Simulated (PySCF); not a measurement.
# Ways to converge the SCF of HgSe, part 2 of 3

PySCF 2.14.0; each run moves one setting of the base script, with the edits that it forces. Earlier steps stand in the parts before.

## (5) Smearing width 0.001 hartree

Run 3 changes smearing width: none → 0.001 hartree.

Contents of input.py:

```python
from pyscf import gto, dft, scf

mol = gto.M(
    atom='Hg 0 0 0; Se 0 0 2.084',
    basis='def2-svpd',
    ecp={'Hg': 'def2-svpd'},
    charge=0,
    spin=0,
    symmetry=True,
    verbose=4,
)
mf = dft.RKS(mol, xc='hcth407')
mf = scf.addons.smearing_(mf, sigma=0.001, method='fermi')
mf.kernel()
mf.mulliken_pop()
mf.dip_moment()
print('orbital energies (hartree):', mf.mo_energy[..., max(0, mol.nelec[1]-3):mol.nelec[0]+3].round(4))
```

Launch:

```sh
$ OMP_NUM_THREADS=1 python input.py
```

Log:

```text
PySCF version 2.14.0

[INPUT] verbose = 4
[INPUT] num. atoms = 2
[INPUT] num. electrons = 54
[INPUT] charge = 0
[INPUT] spin (= nelec alpha-beta = 2S) = 0
[INPUT] symmetry True subgroup None
[INPUT] Mole.unit = angstrom
[INPUT] Symbol           X                Y                Z      unit          X                Y                Z       unit  Magmom
[INPUT]  1 Hg     0.000000000000   0.000000000000   0.000000000000 AA    0.000000000000   0.000000000000   0.000000000000 Bohr   0.0
[INPUT]  2 Se     0.000000000000   0.000000000000   2.084000000000 AA    0.000000000000   0.000000000000   3.938189243594 Bohr   0.0

nuclear repulsion = 172.668187824184
point group symmetry = Coov
symmetry origin: [0.         0.         1.17454767]
symmetry axis x: [1. 0. 0.]
symmetry axis y: [0. 1. 0.]
symmetry axis z: [0. 0. 1.]
num. orbitals of irrep A1 = 28
num. orbitals of irrep E1x = 16
num. orbitals of irrep E1y = 16
num. orbitals of irrep E2x = 7
num. orbitals of irrep E2y = 7
num. orbitals of irrep E3x = 1
num. orbitals of irrep E3y = 1
number of shells = 28
number of NR pGTOs = 143
number of NR cGTOs = 76
basis = def2-svpd
ecp = {'Hg': 'def2-svpd'}

******** <class 'pyscf.scf.smearing.SmearingSymAdaptedRKS'> ********
method = SmearingSymAdaptedRKS
initial guess = minao
damping factor = 0
level_shift factor = 0
DIIS = <class 'pyscf.scf.diis.CDIIS'>
diis_start_cycle = 1
diis_space = 8
diis_damp = 0
SCF conv_tol = 1e-09
SCF conv_tol_grad = None
SCF max_cycles = 50
direct_scf = True
direct_scf_tol = 1e-13
XC library pyscf.dft.libxc version 7.0.0
    S. Lehtola, C. Steigemann, M. J.T. Oliveira, and M. A.L. Marques.,  SoftwareX 7, 1–5 (2018)
XC functionals = hcth407
    A. D. Boese and N. C. Handy.,  J. Chem. Phys. 114, 5497 (2001)
radial grids:
    Treutler-Ahlrichs [JCP 102, 346 (1995); DOI:10.1063/1.469408] (M4) radial grids

becke partition: Becke, JCP 88, 2547 (1988); DOI:10.1063/1.454033
pruning grids: <function nwchem_prune>
grids dens level: 3
symmetrized grids: True
atomic radii adjust function: <function treutler_atomic_radii_adjust>
small_rho_cutoff = 0
Freeze 0 electrons in irreps []
    54 free electrons in irreps A1 E1x E1y E2x E2y E3x E3y
Set gradient conv threshold to 3.16228e-05
Initial guess from minao.
tot grids = 44168
init E= -2544.31757770982
    sigma = 0.001  Optimized mu = -0.659063519817  entropy = 0.00210860868295
    Total E(T) = -2555.05065113235  Free energy = -2555.05065324096  E0 = -2555.05065218666
cycle= 1 E= -2555.05065113235  delta_E= -10.7  |g|= 2.04  |ddm|= 16.5
    sigma = 0.001  Optimized mu = 0.0584923268136  entropy = 0.184746322995
    Total E(T) = -2526.00628468681  Free energy = -2526.00646943313  E0 = -2526.00637705997
cycle= 2 E= -2526.00628468681  delta_E=   29  |g|= 8.09  |ddm|= 21.6
    sigma = 0.001  Optimized mu = -0.30157526612  entropy = 1.08359769125
    Total E(T) = -2556.31831903472  Free energy = -2556.31940263241  E0 = -2556.31886083356
cycle= 3 E= -2556.31831903472  delta_E= -30.3  |g|= 0.703  |ddm|= 20.6
    sigma = 0.001  Optimized mu = -0.198256846931  entropy = -0
    Total E(T) = -2556.27358024902  Free energy = -2556.27358024902  E0 = -2556.27358024902
cycle= 4 E= -2556.27358024902  delta_E= 0.0447  |g|= 0.822  |ddm|= 2.38
    sigma = 0.001  Optimized mu = -0.164606799603  entropy = 2.02870820427e-06
    Total E(T) = -2556.4764302138  Free energy = -2556.47643021583  E0 = -2556.47643021482
cycle= 5 E= -2556.4764302138  delta_E= -0.203  |g|= 0.112  |ddm|= 1.24
    sigma = 0.001  Optimized mu = -0.190026848423  entropy = 6.23322863146e-07
    Total E(T) = -2556.48079150708  Free energy = -2556.48079150771  E0 = -2556.4807915074
cycle= 6 E= -2556.48079150708  delta_E= -0.00436  |g|= 0.0575  |ddm|= 0.337
    sigma = 0.001  Optimized mu = -0.187844194577  entropy = 4.35727690113e-06
    Total E(T) = -2556.48197777313  Free energy = -2556.48197777749  E0 = -2556.48197777531
cycle= 7 E= -2556.48197777313  delta_E= -0.00119  |g|= 0.00727  |ddm|= 0.103
    sigma = 0.001  Optimized mu = -0.187434197678  entropy = 4.07986999913e-06
    Total E(T) = -2556.48199376338  Free energy = -2556.48199376746  E0 = -2556.48199376542
cycle= 8 E= -2556.48199376338  delta_E= -1.6e-05  |g|= 0.00316  |ddm|= 0.0167
    sigma = 0.001  Optimized mu = -0.187375696666  entropy = 4.35322207653e-06
    Total E(T) = -2556.48199781351  Free energy = -2556.48199781787  E0 = -2556.48199781569
cycle= 9 E= -2556.48199781351  delta_E= -4.05e-06  |g|= 0.000815  |ddm|= 0.00683
    sigma = 0.001  Optimized mu = -0.187436920036  entropy = 4.21146407793e-06
    Total E(T) = -2556.48199808077  Free energy = -2556.48199808498  E0 = -2556.48199808287
cycle= 10 E= -2556.48199808077  delta_E= -2.67e-07  |g|= 8.06e-05  |ddm|= 0.00151
    sigma = 0.001  Optimized mu = -0.187421516247  entropy = 4.21638717341e-06
    Total E(T) = -2556.48199808351  Free energy = -2556.48199808772  E0 = -2556.48199808561
cycle= 11 E= -2556.48199808351  delta_E= -2.74e-09  |g|= 2.04e-05  |ddm|= 0.000177
    sigma = 0.001  Optimized mu = -0.187422843845  entropy = 4.21516442508e-06
    Total E(T) = -2556.4819980836  Free energy = -2556.48199808781  E0 = -2556.4819980857
cycle= 12 E= -2556.4819980836  delta_E= -9.05e-11  |g|= 1.31e-05  |ddm|= 2.58e-05
    sigma = 0.001  Optimized mu = -0.187423108752  entropy = 4.21455073435e-06
    Total E(T) = -2556.4819980836  Free energy = -2556.48199808781  E0 = -2556.4819980857
Extra cycle  E= -2556.4819980836  delta_E=    0  |g|= 1.34e-05  |ddm|= 1.4e-05
converged SCF energy = -2556.4819980836
 ** Mulliken pop  **
pop of  0 Hg 5s           0.13158
pop of  0 Hg 6s          -0.58464
pop of  0 Hg 7s           1.92895
pop of  0 Hg 8s           0.56244
pop of  0 Hg 9s           1.07871
pop of  0 Hg 10s          0.25423
pop of  0 Hg 5px          1.89044
pop of  0 Hg 5py          1.89044
pop of  0 Hg 5pz          1.88190
pop of  0 Hg 6px          0.12047
pop of  0 Hg 6py          0.12047
pop of  0 Hg 6pz          0.13131
pop of  0 Hg 7px          0.09443
pop of  0 Hg 7py          0.09443
pop of  0 Hg 7pz          0.00360
pop of  0 Hg 8px          0.09942
pop of  0 Hg 8py          0.09942
pop of  0 Hg 8pz          0.04024
pop of  0 Hg 5dxy         1.79114
pop of  0 Hg 5dyz         1.78449
pop of  0 Hg 5dz^2        1.69079
pop of  0 Hg 5dxz         1.78449
pop of  0 Hg 5dx2-y2      1.79114
pop of  0 Hg 6dxy         0.20729
pop of  0 Hg 6dyz         0.20691
pop of  0 Hg 6dz^2        0.18014
pop of  0 Hg 6dxz         0.20691
pop of  0 Hg 6dx2-y2      0.20729
pop of  0 Hg 5f-3         0.00000
pop of  0 Hg 5f-2         0.00001
pop of  0 Hg 5f-1         0.00283
pop of  0 Hg 5f+0         0.00247
pop of  0 Hg 5f+1         0.00283
pop of  0 Hg 5f+2         0.00001
pop of  0 Hg 5f+3         0.00000
pop of  1 Se 1s           1.99993
pop of  1 Se 2s           1.99961
pop of  1 Se 3s           1.99279
pop of  1 Se 4s           1.50746
pop of  1 Se 5s           0.40083
pop of  1 Se 6s           0.05450
pop of  1 Se 2px          1.99902
pop of  1 Se 2py          1.99902
pop of  1 Se 2pz          1.99863
pop of  1 Se 3px          1.99340
pop of  1 Se 3py          1.99340
pop of  1 Se 3pz          1.98952
pop of  1 Se 4px          0.79057
pop of  1 Se 4py          0.79057
pop of  1 Se 4pz          0.42799
pop of  1 Se 5px          0.92204
pop of  1 Se 5py          0.92204
pop of  1 Se 5pz          0.29094
pop of  1 Se 6px          0.08166
pop of  1 Se 6py          0.08166
pop of  1 Se 6pz          0.01858
pop of  1 Se 3dxy         1.64380
pop of  1 Se 3dyz         1.64126
pop of  1 Se 3dz^2        1.64106
pop of  1 Se 3dxz         1.64126
pop of  1 Se 3dx2-y2      1.64380
pop of  1 Se 4dxy         0.34169
pop of  1 Se 4dyz         0.34444
pop of  1 Se 4dz^2        0.34636
pop of  1 Se 4dxz         0.34444
pop of  1 Se 4dx2-y2      0.34169
pop of  1 Se 5dxy         0.01551
pop of  1 Se 5dyz         0.03201
pop of  1 Se 5dz^2        0.03451
pop of  1 Se 5dxz         0.03201
pop of  1 Se 5dx2-y2      0.01551
pop of  1 Se 6dxy         0.00056
pop of  1 Se 6dyz        -0.00339
pop of  1 Se 6dz^2       -0.00444
pop of  1 Se 6dxz        -0.00339
pop of  1 Se 6dx2-y2      0.00056
 ** Mulliken atomic charges  **
charge of    0Hg =      0.30340
charge of    1Se =     -0.30340
Dipole moment(X, Y, Z, Debye):  0.00000,  0.00000, -3.85242
orbital energies (hartree): [-0.3254 -0.2048 -0.2048 -0.1708 -0.0346 -0.0346]
```

It took 3.8 s on 1 thread of Arm Neoverse V2, shared host.

Outcome: E(SCF) = -2556.481998 Eh (no change), 12 cycles, μ = 3.85 D.

The energy is that at the smeared occupations, without the entropy term.

## (6) DIIS space 12

Run 4 changes DIIS space: default → 12.

Contents of input.py:

```python
from pyscf import gto, dft

mol = gto.M(
    atom='Hg 0 0 0; Se 0 0 2.084',
    basis='def2-svpd',
    ecp={'Hg': 'def2-svpd'},
    charge=0,
    spin=0,
    symmetry=True,
    verbose=4,
)
mf = dft.RKS(mol, xc='hcth407')
mf.diis_space = 12
mf.kernel()
mf.mulliken_pop()
mf.dip_moment()
print('orbital energies (hartree):', mf.mo_energy[..., max(0, mol.nelec[1]-3):mol.nelec[0]+3].round(4))
```

Launch:

```sh
$ OMP_NUM_THREADS=1 python input.py
```

Log:

```text
PySCF version 2.14.0

[INPUT] verbose = 4
[INPUT] num. atoms = 2
[INPUT] num. electrons = 54
[INPUT] charge = 0
[INPUT] spin (= nelec alpha-beta = 2S) = 0
[INPUT] symmetry True subgroup None
[INPUT] Mole.unit = angstrom
[INPUT] Symbol           X                Y                Z      unit          X                Y                Z       unit  Magmom
[INPUT]  1 Hg     0.000000000000   0.000000000000   0.000000000000 AA    0.000000000000   0.000000000000   0.000000000000 Bohr   0.0
[INPUT]  2 Se     0.000000000000   0.000000000000   2.084000000000 AA    0.000000000000   0.000000000000   3.938189243594 Bohr   0.0

nuclear repulsion = 172.668187824184
point group symmetry = Coov
symmetry origin: [0.         0.         1.17454767]
symmetry axis x: [1. 0. 0.]
symmetry axis y: [0. 1. 0.]
symmetry axis z: [0. 0. 1.]
num. orbitals of irrep A1 = 28
num. orbitals of irrep E1x = 16
num. orbitals of irrep E1y = 16
num. orbitals of irrep E2x = 7
num. orbitals of irrep E2y = 7
num. orbitals of irrep E3x = 1
num. orbitals of irrep E3y = 1
number of shells = 28
number of NR pGTOs = 143
number of NR cGTOs = 76
basis = def2-svpd
ecp = {'Hg': 'def2-svpd'}

******** <class 'pyscf.dft.rks_symm.SymAdaptedRKS'> ********
method = SymAdaptedRKS
initial guess = minao
damping factor = 0
level_shift factor = 0
DIIS = <class 'pyscf.scf.diis.CDIIS'>
diis_start_cycle = 1
diis_space = 12
diis_damp = 0
SCF conv_tol = 1e-09
SCF conv_tol_grad = None
SCF max_cycles = 50
direct_scf = True
direct_scf_tol = 1e-13
XC library pyscf.dft.libxc version 7.0.0
    S. Lehtola, C. Steigemann, M. J.T. Oliveira, and M. A.L. Marques.,  SoftwareX 7, 1–5 (2018)
XC functionals = hcth407
    A. D. Boese and N. C. Handy.,  J. Chem. Phys. 114, 5497 (2001)
radial grids:
    Treutler-Ahlrichs [JCP 102, 346 (1995); DOI:10.1063/1.469408] (M4) radial grids

becke partition: Becke, JCP 88, 2547 (1988); DOI:10.1063/1.454033
pruning grids: <function nwchem_prune>
grids dens level: 3
symmetrized grids: True
atomic radii adjust function: <function treutler_atomic_radii_adjust>
small_rho_cutoff = 0
Freeze 0 electrons in irreps []
    54 free electrons in irreps A1 E1x E1y E2x E2y E3x E3y
Set gradient conv threshold to 3.16228e-05
Initial guess from minao.
tot grids = 44168
init E= -2544.31757770982
HOMO (E1y) = -0.669731347372777  LUMO (A1) = -0.649088862723758  gap/eV = 0.56171
cycle= 1 E= -2555.05065004959  delta_E= -10.7  |g|= 2.25  |ddm|= 16.5
HOMO (A1) = 0.0535907334936059  LUMO (E2y) = 0.0640944441459879  gap/eV = 0.28582
cycle= 2 E= -2526.02434067644  delta_E=   29  |g|= 6.82  |ddm|= 21.6
HOMO (E1y) = -0.304949550319586  LUMO (A1) = -0.298600712901987  gap/eV = 0.17276
cycle= 3 E= -2556.3365613424  delta_E= -30.3  |g|= 0.68  |ddm|= 20.6
HOMO (E1y) = -0.255071731080397  LUMO (A1) = -0.154367458106805  gap/eV = 2.74030
cycle= 4 E= -2556.30817245498  delta_E= 0.0284  |g|= 0.829  |ddm|= 2.28
HOMO (E1y) = -0.179003249718185  LUMO (A1) = -0.148827224710331  gap/eV = 0.82113
cycle= 5 E= -2556.47379944947  delta_E= -0.166  |g|= 0.17  |ddm|=  1.2
HOMO (E1y) = -0.209008380077744  LUMO (A1) = -0.171845265829219  gap/eV = 1.01126
cycle= 6 E= -2556.48097789191  delta_E= -0.00718  |g|= 0.0615  |ddm|= 0.364
HOMO (E1y) = -0.205321256798809  LUMO (A1) = -0.171345673506238  gap/eV = 0.92452
cycle= 7 E= -2556.48197228069  delta_E= -0.000994  |g|= 0.00803  |ddm|= 0.097
HOMO (E1y) = -0.204749902629073  LUMO (A1) = -0.170771443086153  gap/eV = 0.92460
cycle= 8 E= -2556.48199616082  delta_E= -2.39e-05  |g|= 0.00235  |ddm|= 0.0165
HOMO (E1y) = -0.204704458201749  LUMO (A1) = -0.17078674592382  gap/eV = 0.92295
cycle= 9 E= -2556.48199753107  delta_E= -1.37e-06  |g|= 0.00115  |ddm|= 0.00517
HOMO (E1y) = -0.204790317522612  LUMO (A1) = -0.170784608171985  gap/eV = 0.92534
cycle= 10 E= -2556.48199808285  delta_E= -5.52e-07  |g|= 0.000112  |ddm|= 0.00216
HOMO (E1y) = -0.204769417508904  LUMO (A1) = -0.170769648273691  gap/eV = 0.92518
cycle= 11 E= -2556.48199808751  delta_E= -4.66e-09  |g|= 2.8e-05  |ddm|= 0.000205
HOMO (E1y) = -0.204769722310731  LUMO (A1) = -0.170769599546318  gap/eV = 0.92519
cycle= 12 E= -2556.48199808758  delta_E= -7.55e-11  |g|= 2.25e-05  |ddm|= 2.04e-05
HOMO (E1y) = -0.204769842417427  LUMO (A1) = -0.170769306272831  gap/eV = 0.92520
Extra cycle  E= -2556.48199808757  delta_E= 1.36e-11  |g|= 1.93e-05  |ddm|= 1.91e-05
converged SCF energy = -2556.48199808757
 ** Mulliken pop  **
pop of  0 Hg 5s           0.13158
pop of  0 Hg 6s          -0.58464
pop of  0 Hg 7s           1.92895
pop of  0 Hg 8s           0.56244
pop of  0 Hg 9s           1.07871
pop of  0 Hg 10s          0.25423
pop of  0 Hg 5px          1.89044
pop of  0 Hg 5py          1.89044
pop of  0 Hg 5pz          1.88190
pop of  0 Hg 6px          0.12047
pop of  0 Hg 6py          0.12047
pop of  0 Hg 6pz          0.13131
pop of  0 Hg 7px          0.09443
pop of  0 Hg 7py          0.09443
pop of  0 Hg 7pz          0.00360
pop of  0 Hg 8px          0.09942
pop of  0 Hg 8py          0.09942
pop of  0 Hg 8pz          0.04024
pop of  0 Hg 5dxy         1.79114
pop of  0 Hg 5dyz         1.78449
pop of  0 Hg 5dz^2        1.69079
pop of  0 Hg 5dxz         1.78449
pop of  0 Hg 5dx2-y2      1.79114
pop of  0 Hg 6dxy         0.20729
pop of  0 Hg 6dyz         0.20691
pop of  0 Hg 6dz^2        0.18014
pop of  0 Hg 6dxz         0.20691
pop of  0 Hg 6dx2-y2      0.20729
pop of  0 Hg 5f-3         0.00000
pop of  0 Hg 5f-2         0.00001
pop of  0 Hg 5f-1         0.00283
pop of  0 Hg 5f+0         0.00247
pop of  0 Hg 5f+1         0.00283
pop of  0 Hg 5f+2         0.00001
pop of  0 Hg 5f+3         0.00000
pop of  1 Se 1s           1.99993
pop of  1 Se 2s           1.99961
pop of  1 Se 3s           1.99279
pop of  1 Se 4s           1.50746
pop of  1 Se 5s           0.40083
pop of  1 Se 6s           0.05450
pop of  1 Se 2px          1.99902
pop of  1 Se 2py          1.99902
pop of  1 Se 2pz          1.99863
pop of  1 Se 3px          1.99340
pop of  1 Se 3py          1.99340
pop of  1 Se 3pz          1.98952
pop of  1 Se 4px          0.79057
pop of  1 Se 4py          0.79057
pop of  1 Se 4pz          0.42799
pop of  1 Se 5px          0.92204
pop of  1 Se 5py          0.92204
pop of  1 Se 5pz          0.29094
pop of  1 Se 6px          0.08166
pop of  1 Se 6py          0.08166
pop of  1 Se 6pz          0.01858
pop of  1 Se 3dxy         1.64380
pop of  1 Se 3dyz         1.64126
pop of  1 Se 3dz^2        1.64106
pop of  1 Se 3dxz         1.64126
pop of  1 Se 3dx2-y2      1.64380
pop of  1 Se 4dxy         0.34169
pop of  1 Se 4dyz         0.34444
pop of  1 Se 4dz^2        0.34636
pop of  1 Se 4dxz         0.34444
pop of  1 Se 4dx2-y2      0.34169
pop of  1 Se 5dxy         0.01551
pop of  1 Se 5dyz         0.03201
pop of  1 Se 5dz^2        0.03451
pop of  1 Se 5dxz         0.03201
pop of  1 Se 5dx2-y2      0.01551
pop of  1 Se 6dxy         0.00056
pop of  1 Se 6dyz        -0.00339
pop of  1 Se 6dz^2       -0.00444
pop of  1 Se 6dxz        -0.00339
pop of  1 Se 6dx2-y2      0.00056
 ** Mulliken atomic charges  **
charge of    0Hg =      0.30340
charge of    1Se =     -0.30340
Dipole moment(X, Y, Z, Debye):  0.00000,  0.00000, -3.85245
orbital energies (hartree): [-0.3254 -0.2048 -0.2048 -0.1708 -0.0346 -0.0346]
```

Run time: 3.8 s. Hardware: 1 thread of Arm Neoverse V2, shared host.

This run: E(SCF) = -2556.481998 Eh (no change), 12 cycles, μ = 3.85 D.

[end of part 2 of 3]
